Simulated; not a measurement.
# A Sn(100) slab cut from the Fd-3m phase: a line through a two-coordinate scan, part 3 of 4

One line of a two-coordinate grid on a Sn(100) slab cut from the Fd-3m phase (14 atoms in the cell): height of Sn10 above its place in the flat dimer is varied, at height of Sn9 above its place in the flat dimer = −0.522 Å.

DFT PBEsol, scalar-relativistic, plane waves, PAW. The steps go on from the part before.

### Step 7. Grid point (−0.522 Å, 0.249 Å)

Input file input.yaml:

```yaml
crystal:
  lattice:
    - [9.2511606991, 0.0, 0.0]
    - [0.0, 4.6255803495, 0.0]
    - [0.0, 0.0, 20.4076949379]
  atoms:
    - { symbol: Sn, position: [0.5, 0.0, 0.2457963278] }
    - { symbol: Sn, position: [0.0, 0.0, 0.2457963278] }
    - { symbol: Sn, position: [0.75, 0.0, 0.3259322579] }
    - { symbol: Sn, position: [0.25, 0.0, 0.3259322579] }
    - { symbol: Sn, position: [0.7560818154, 0.5, 0.4048217712] }
    - { symbol: Sn, position: [0.2417892736, 0.5, 0.4005291436] }
    - { symbol: Sn, position: [-0.001193641, 0.5, 0.4935665608] }
    - { symbol: Sn, position: [0.4955079168, 0.5, 0.4750340388] }
    - { symbol: Sn, position: [0.1603834109, 0.0, 0.5259590166] }
    - { symbol: Sn, position: [0.4606769995, 0.0, 0.5637388836] }
    - { symbol: H, position: [0.5092148627, 0.3035343313, 0.1962100729] }
    - { symbol: H, position: [0.5092148627, -0.3035343313, 0.1962100729] }
    - { symbol: H, position: [-0.0092148627, -0.3035343313, 0.1962100729] }
    - { symbol: H, position: [-0.0092148627, 0.3035343313, 0.1962100729] }
basis:
  ecutwfc: 420
kpoints:
  mp_grid: { grid: [3, 6, 1] }
hamiltonian:
  xc: pbesol
scf:
  occupations: { method: gaussian, width: 0.05 }
output:
  forces: true
  eigenvalues: true
relax:
  adjacent_minimum: "off"
  f_tol: 0.03
  max_steps: 30
  constraints: [{ sites: [0, 1, 2, 3, 10, 11, 12, 13] }, { sites: [8, 9], fix: z }]
efield:
  axis: 3
  dipole_correction: true
  ramp_width: 0.04
```

Command:

```bash
$ dft run input.yaml --threads 4 --pin off --max-ram 12288MiB --backend cpu --events-out ev --progress --plain --runs-dir out
```

Output:

```text
Warning: RAYON_NUM_THREADS=4 ignored (pool sized by the plan → 4); use --threads N
Engine: dft, aarch64-unknown-linux-gnu
Pseudopotentials: kind: paw
Pseudopotential: Sn, paw, valence charge 14, recommended cutoff 420 eV (normal), Sn.paw
Pseudopotential: H, paw, valence charge 1, recommended cutoff 420 eV (normal), H.paw
Functional definition: PBEsol
  exchange = pbesol_x
  correlation = pbesol_c
Crystal: 14 atoms, lattice volume = 873.286 Å³
Basis set: ecut = 420 eV, 17101 PW (Γ), exchange–correlation on 128×64×288 points (8 copies of the dense FFT grid, shifted against one another)
Bands: 87, of which v1, the nominal top of the filled ones, is band 72 counted from 1 (71 counted from 0)
Symmetry: 2 space group operations
Space group: Pm (ITA 6), of the structure as read, at distance tolerance 9.6e-5 Å
k-points: 8 of 18 (time reversal used)
Non-local potential: Sn, projectors of the file, l = 0: 2, l = 1: 2, l = 2: 2, l = 3: 2
Non-local potential: H, projectors of the file, l = 0: 2, l = 1: 1
PAW form: soft (Blöchl's): semilocal exchange-correlation on the pseudo side does not see the compensation charge
PAW frozen core: Sn, regenerated for the run's functional, and the local potential with it (the file was generated under x = pbe(κ = 0.804, μ = 0.2195149727645171), c = pbe(β = 0.06672455060314922))
PAW one-centre angular grid: Sn, 590 points (default); XC on 64 Gauss nodes
PAW one-centre angular grid: H, 110 points (default); XC on 64 Gauss nodes
Initial density: superposition of atomic densities (neutral atoms: chi_scale 0, normalization atom), corrected by the library's trained network
Initial wavefunctions: pseudopotential atomic-orbital guess
Functional: x = pbesol(κ = 0.804, μ = 0.12345679012345678), c = pbesol(β = 0.046)
SCF iter   1: F=—  HF=-59556.534424 eV  |F-HF|=—  |Δ(HF+E_count)|=         —  Δρ=3.02e-3  dr2=3.46e-1  ethr=1.77e-3  p=0.032 e·Å  D=6.69e-3 V/Å  ΔV_dip=-0.14 eV  dr2_dipole=4.42e-2  V_vac-E_F(+/−)=4.44/4.57 eV  ⟨swp⟩=7.9  Hψ=2967  notcnv=0  defer=8
efield: sawtooth ramp at fractional position 0.8600 (placed from the atoms, in the widest stretch of the axis that holds none; the zero of the levels goes with the place), width 0.0400; the density the first Hamiltonian is built on has a dipole p = 0.032 e·Å; the dipole correction subtracts the counter field D = 6.69e-3 V/Å, which shifts the + side's vacuum level by -0.14 eV against the − side's; the planar-averaged density in the ramp window peaks in size at 9.1e-6 e/Å³
preconditioner: auto → Resta (q_TF=auto, 2.020 Å⁻¹)  ε∞=1.6  [insulator: Δε(μ)=0.340 eV  Ē_g=18.735 eV  σ=0.050 eV  W_gap=1.00  n_scr=130 (ndim 8)  ℏωp=15.1 eV  f_vac=0.549  D(μ)=0.00/eV (n_scr^D=0)  ε∞_Penn≈1.6  vacuum switching on, ρ_ref=2.5e-2 e/Å³]
SCF iter   2: F=—  HF=-59556.603311 eV  |F-HF|=—  |Δ(HF+E_count)|=   6.89e-2  Δρ=2.56e-3  dr2=1.09e0  ethr=2.40e-4  p=0.238 e·Å  D=4.92e-2 V/Å  ΔV_dip=-1.00 eV  dr2_dipole=5.42e-1  V_vac-E_F(+/−)=4.04/5.04 eV  ⟨swp⟩=3.6  Hψ=1490  notcnv=0  defer=73  recentre
SCF iter   3: F=—  HF=-59556.492780 eV  |F-HF|=—  |Δ(HF+E_count)|=   1.11e-1  Δρ=1.70e-3  dr2=1.65e-1  ethr=2.40e-4  p=0.009 e·Å  D=1.81e-3 V/Å  ΔV_dip=-0.04 eV  dr2_dipole=6.41e-2  V_vac-E_F(+/−)=4.41/4.44 eV  ⟨swp⟩=4.0  Hψ=834  notcnv=0  defer=73
SCF iter   4: F=—  HF=-59556.471454 eV  |F-HF|=—  |Δ(HF+E_count)|=   2.13e-2  Δρ=7.14e-4  dr2=5.66e-3  ethr=1.15e-4  p=0.067 e·Å  D=1.39e-2 V/Å  ΔV_dip=-0.28 eV  dr2_dipole=2.53e-4  V_vac-E_F(+/−)=4.27/4.55 eV  ⟨swp⟩=2.2  Hψ=853  notcnv=0  defer=73
SCF iter   5: F=—  HF=-59556.471844 eV  |F-HF|=—  |Δ(HF+E_count)|=   3.90e-4  Δρ=2.73e-4  dr2=8.23e-4  ethr=3.93e-6  p=0.060 e·Å  D=1.25e-2 V/Å  ΔV_dip=-0.26 eV  dr2_dipole=2.50e-5  V_vac-E_F(+/−)=4.26/4.51 eV  ⟨swp⟩=3.0  Hψ=1224  notcnv=0  defer=73
SCF iter   6: F=—  HF=-59556.472058 eV  |F-HF|=—  |Δ(HF+E_count)|=   2.13e-4  Δρ=9.60e-5  dr2=1.07e-4  ethr=5.71e-7  p=0.057 e·Å  D=1.18e-2 V/Å  ΔV_dip=-0.24 eV  dr2_dipole=4.69e-6  V_vac-E_F(+/−)=4.25/4.49 eV  ⟨swp⟩=2.0  Hψ=743  notcnv=0  defer=73
SCF iter   7: F=—  HF=-59556.472121 eV  |F-HF|=—  |Δ(HF+E_count)|=   6.37e-5  Δρ=2.95e-5  dr2=2.41e-5  ethr=7.41e-8  p=0.057 e·Å  D=1.18e-2 V/Å  ΔV_dip=-0.24 eV  dr2_dipole=3.69e-9  V_vac-E_F(+/−)=4.25/4.49 eV  ⟨swp⟩=2.0  Hψ=781  notcnv=0  defer=73
SCF iter   8: F=-59556.472121 eV  HF=-59556.472122 eV  |F-HF|=5.90e-7  |Δ(HF+E_count)|=   6.03e-7  Δρ=1.44e-5  dr2=3.21e-6  ethr=1.56e-8  p=0.057 e·Å  D=1.17e-2 V/Å  ΔV_dip=-0.24 eV  dr2_dipole=5.23e-9  V_vac-E_F(+/−)=4.25/4.49 eV  ⟨swp⟩=15.6  Hψ=3360  notcnv=0
SCF 1 converged in 8 iterations: F = -59556.472121 eV  dr2 = 3.21e-6
relax step   1: F+E_penalty+E_count = -59556.47212126 eV  Δ(F+E_penalty+E_count) = +0.000e0 eV  max|allowed force component| = 8.859e-1 eV/Å  Δτ_max = 0.0000 Å  (8 SCF iters, dr2 threshold 2.25e-5 eV, accepted)
[... 12 lines left out ...]
relax step   2: F+E_penalty+E_count = -59556.54710892 eV  Δ(F+E_penalty+E_count) = -7.499e-2 eV  max|allowed force component| = 2.759e-1 eV/Å  Δτ_max = 0.1981 Å  (6 SCF iters, dr2 threshold 4.91e-5 eV, accepted)
[... 9 lines left out ...]
relax step   3: F+E_penalty+E_count = -59556.55851524 eV  Δ(F+E_penalty+E_count) = -1.141e-2 eV  max|allowed force component| = 3.634e-2 eV/Å  Δτ_max = 0.0426 Å  (6 SCF iters, dr2 threshold 4.76e-6 eV, accepted)
[... 9 lines left out ...]
relax step   4: F+E_penalty+E_count = -59556.55939427 eV  Δ(F+E_penalty+E_count) = -8.790e-4 eV  max|allowed force component| = 1.080e-2 eV/Å  Δτ_max = 0.0184 Å  (6 SCF iters, accepted)
SCF converged after 6 iterations
Free energy (F): -59556.559394 eV
Harris-Foulkes:  -59556.559394 eV  (|F-HF|=1.78e-9)
Internal energy: -59556.559394 eV  (E = F + TS)
E sigma→0 (E₀):  -59556.559394 eV
Entropy (-TS):   -0.000000 eV (-0.000 meV/atom)
Fermi energy:    0.381258 eV
Dipole field:    D = 0.009851 V/Å  (p = 0.047540 e·Å, saw-weighted, corrected)
Work function:   Φ+ = 4.2842 eV   Φ− = 4.4853 eV
Levels:          The Fermi level and band energies are counted from a zero that moves with the ramp; work functions are not
--- Per-component energies (eV) ---
  E_band       = -2266.247712
  E_kinetic    = 1924.148061
  E_local      = -67377.786499  (includes V_loc(G=0)·N_el)
  E_nonlocal   = -296.778535
  E_hartree    = 34029.257722
  E_xc         = -3818.931140
  E_vxc        = -1004.548176  (∫ρ·V_xc dr)
  E_paw        = -40664.821023  (= ΣΔE_a)
  E_vpaw       = -3569.353483  (= ΣTr[D̂ρ^β])
  E_aug_tail   = -0.004367  (compensation charges beyond the density's cutoff)
  E_efield     = 0.000234  (sawtooth field / dipole correction)
  E_vefield    = -0.463406  (∫n·V_field dr)
  E_ewald      = 16645.507755
  E_core_change = 2.848398  (= ΣΔE_core)
  E_smearing   = -0.000000  (= −TS)
  E_closure    = -0.000000  (closes the sum)
  Σ components = -59556.559394   (vs F -59556.559394, Δ=0.00e0)
--- Forces (eV/Å), atoms counted from 1 ---
  atom   1  Sn     0.00261521     0.00000000     0.18935292
  atom   2  Sn    -0.06553750     0.00000000     0.13862889
  atom   3  Sn     0.18765329     0.00000000    -0.04400787
  atom   4  Sn    -0.16112015     0.00000000    -0.56040277
  atom   5  Sn     0.00879298     0.00000000     0.00956283
  atom   6  Sn    -0.00229105     0.00000000    -0.00037802
  atom   7  Sn     0.00825660     0.00000000    -0.00989322
  atom   8  Sn    -0.00357289     0.00000000     0.01079526
  atom   9  Sn    -0.00797848     0.00000000    -0.19777349
  atom  10  Sn    -0.00059203     0.00000000     0.45307175
  atom  11  H     -0.01880757    -0.01999899     0.00646361
  atom  12  H     -0.01880757     0.01999899     0.00646361
  atom  13  H      0.03568408     0.02665540    -0.00091907
  atom  14  H      0.03568408    -0.02665540    -0.00091907
  max |Σ_I F_I| component: 4.54e-5 eV/Å
--- Band table (eV; the first three rows and the last of 8) ---
  k-point 0: bands = ["-21.4223", "-21.3930", "-21.3466", "-21.3265", "-21.3109", "-21.1640", "-21.1554", "-21.1300", "-21.0850", "-21.0731", "-21.0572", "-21.0434", "-21.0379", "-21.0184", "-20.9826", "-20.9718", "-20.9699", "-20.9469", "-20.9412", "-20.9247", "-20.9015", "-20.8747", "-20.8667", "-20.8632", "-20.8306", "-20.8305", "-20.8292", "-20.8024", "-20.7823", "-20.7703", "-20.7446", "-20.7327", "-20.7221", "-20.7169", "-20.7086", "-20.6960", "-20.6933", "-20.6768", "-20.6685", "-20.6362", "-20.6218", "-20.6082", "-20.6002", "-20.5911", "-20.5470", "-20.5332", "-20.5280", "-20.5192", "-20.4609", "-20.3930", "-9.8922", "-8.9983", "-8.4829", "-8.0631", "-7.8681", "-7.4373", "-5.7389", "-5.1801", "-4.1590", "-3.5330", "-2.9157", "-2.2028", "-1.8195", "-1.7251", "-1.6658", "-1.5227", "-0.9016", "-0.7022", "-0.5931", "-0.2581", "-0.2137", "-0.1590", "0.5469", "0.8919", "1.3006", "1.4986", "1.6669", "2.0282", "2.7103", "2.8090", "3.2986", "3.3726", "3.3779", "3.6895", "3.9029", "4.2813", "4.5414"]
[... 3 lines left out ...]
--- Relaxed structure (4 steps of the walk, 4 accepted, 0 SCFs on fresh bases) ---
  F+E_penalty+E_count = -59556.55939427 eV   max|allowed force component| = 1.080e-2 eV/Å
  atoms:
    - { symbol: Sn, position: [0.49999999999999994, 0.0, 0.24579632780000002] }
    - { symbol: Sn, position: [0.0, 0.0, 0.24579632780000002] }
    - { symbol: Sn, position: [0.75, 0.0, 0.3259322579] }
    - { symbol: Sn, position: [0.24999999999999997, 0.0, 0.3259322579] }
    - { symbol: Sn, position: [0.7497429271876921, 0.49999999999999994, 0.406129038017273] }
    - { symbol: Sn, position: [0.2509070353869705, 0.49999999999999994, 0.4023914351166351] }
    - { symbol: Sn, position: [-0.0009651466239351424, 0.49999999999999994, 0.4915332179782645] }
    - { symbol: Sn, position: [0.4963138554543107, 0.49999999999999994, 0.48386282549464016] }
    - { symbol: Sn, position: [0.1589518511023886, 0.0, 0.5259590166] }
    - { symbol: Sn, position: [0.45534301833433904, 0.0, 0.5637388836] }
    - { symbol: H, position: [0.5092148627, 0.3035343313, 0.1962100729] }
    - { symbol: H, position: [0.5092148627, -0.3035343313, 0.1962100729] }
    - { symbol: H, position: [-0.0092148627, -0.3035343313, 0.1962100729] }
    - { symbol: H, position: [-0.0092148627, 0.3035343313, 0.1962100729] }
```

Wall time 84 s (4 threads of Arm Neoverse V1, shared host); peak memory 1.8 GiB.

Step by step:

| step | energy from step 1 (eV/cell) | largest force component (eV/Å) |
| --- | --- | --- |
| 1 | 0.0000 | 0.8859 |
| 2 | -0.0750 | 0.2759 |
| 3 | -0.0864 | 0.0363 |
| 4 | -0.0873 | 0.0108 |

Step 1 is the start.

This gives gap on the mesh 0.34 eV (a mesh can miss band crossings, so it may be none); dipole along +c 0.048 e·Å per cell.

### Step 8. Grid point (−0.522 Å, 0.497 Å)

Edit input.yaml of step 7 so:

```diff
@@ -10,8 +10,8 @@
     - { symbol: Sn, position: [0.25, 0.0, 0.3259322579] }
-    - { symbol: Sn, position: [0.7560818154, 0.5, 0.4048217712] }
-    - { symbol: Sn, position: [0.2417892736, 0.5, 0.4005291436] }
-    - { symbol: Sn, position: [-0.001193641, 0.5, 0.4935665608] }
-    - { symbol: Sn, position: [0.4955079168, 0.5, 0.4750340388] }
-    - { symbol: Sn, position: [0.1603834109, 0.0, 0.5259590166] }
-    - { symbol: Sn, position: [0.4606769995, 0.0, 0.5637388836] }
+    - { symbol: Sn, position: [0.7497429272, 0.5, 0.406129038] }
+    - { symbol: Sn, position: [0.2509070354, 0.5, 0.4023914351] }
+    - { symbol: Sn, position: [-0.0009651466, 0.5, 0.491533218] }
+    - { symbol: Sn, position: [0.4963138555, 0.5, 0.4838628255] }
+    - { symbol: Sn, position: [0.1589518511, 0.0, 0.5259590166] }
+    - { symbol: Sn, position: [0.4553430183, 0.0, 0.5758911625] }
     - { symbol: H, position: [0.5092148627, 0.3035343313, 0.1962100729] }
```

Command:

```bash
$ dft run input.yaml --threads 4 --pin off --max-ram 12288MiB --backend cpu --events-out ev --progress --plain --runs-dir out
```

Output (excerpt; [...] marks lines left out):

```text
[...]
relax step   4: F+E_penalty+E_count = -59556.62007560 eV  Δ(F+E_penalty+E_count) = -6.519e-7 eV  max|allowed force component| = 2.536e-2 eV/Å  Δτ_max = 0.0000 Å  (5 SCF iters, accepted)
SCF converged after 5 iterations
Free energy (F): -59556.620076 eV
[...]
E sigma→0 (E₀):  -59556.620076 eV
Fermi energy:    0.332869 eV
Dipole field:    D = 0.011377 V/Å  (p = 0.054907 e·Å, saw-weighted, corrected)
[...]
    - { symbol: Sn, position: [0.49479860099554945, 0.49999999999999994, 0.4922539994811195] }
    - { symbol: Sn, position: [0.15797803633240307, 0.0, 0.5259590166] }
    - { symbol: Sn, position: [0.44807016102976926, 0.0, 0.5758911625] }
    - { symbol: H, position: [0.5092148627, 0.3035343313, 0.1962100729] }
    - { symbol: H, position: [0.5092148627, -0.3035343313, 0.1962100729] }
    - { symbol: H, position: [-0.0092148627, -0.3035343313, 0.1962100729] }
    - { symbol: H, position: [-0.0092148627, 0.3035343313, 0.1962100729] }
```

It took 83 s on 4 threads of Arm Neoverse V1, shared host; peak memory 1.8 GiB.

Over 4 steps the energy fell by 0.084 eV, and no atom moved more than 0.17 Å.

Read from this run: gap on the mesh 0.42 eV (a mesh can miss band crossings, so it may be none); dipole along +c 0.055 e·Å per cell.

(Continued in part 4 of 4.)
